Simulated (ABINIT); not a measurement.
Here is an ABINIT 10.8.3 (patched build) calculation.

run.abi

```
# Pseudopotentials
pp_dirpath "./"
pseudos "Hf.upf, Te.upf, Se.upf"

# Structure
acell 3*1.0 Angstrom
rprim
     3.8840129109     0.0000000000     0.0000000000
    -1.9420064555     3.3636538495     0.0000000000
     0.0000000000     0.0000000000     6.7695796500
ntypat 3
znucl 72 52 34
natom 3
typat 1 2 3
xred
     0.0000000000     0.0000000000     0.9817656800
     0.6666666667     0.3333333333     0.2507150000
     0.3333333333     0.6666666667     0.7675193100

# Plane-wave basis
ecut 1170.089609 eV

# k points
kptopt 1
ngkpt 6 6 3
nshiftk 1
shiftk 0.0 0.0 0.0

# Exchange and correlation
ixc -120135

# Bands and occupations
nband 27
occopt 3
tsmear 0.00183747

# SCF cycle
nstep 100
tolvrs 1.0e-10

# Output
iomode 3
prtwf 0
prteig 0
prtebands 0
prtden 1
prtvha 1
prtvclmb 1
prtpot 1
prtelf 1
```

Potentials or basis: PseudoDojo NC SR PBEsol v0.4.1 standard.

Command:

```bash
$ abinit run.abi > log 2>&1
```

Problem. Predict the band gap on the k mesh.

Solution. None (metal or under the smearing width).

Problem. Estimate the largest force.

Solution. 0.098 eV/Å.

Problem. Estimate the pressure.

Solution. -1.5 GPa.

Stress tensor (GPa, compression positive):
```
-2.19  0.00  0.00
 0.00 -2.19  0.00
 0.00  0.00 -0.09
```

Caveat: the potentials were made for another functional, which shifts forces and pressure; this functional lacks dispersion, which binds the layers, so the pressure and a relaxed spacing across them are unreliable. Spin-orbit coupling is left out, which matters for the levels of Hf, Te.

Time and hardware: the AM05 single point behind this (3 atoms in its input) took 3.7 min (wall time) on one thread of Arm Neoverse V1. The host was shared, so the time is rough.
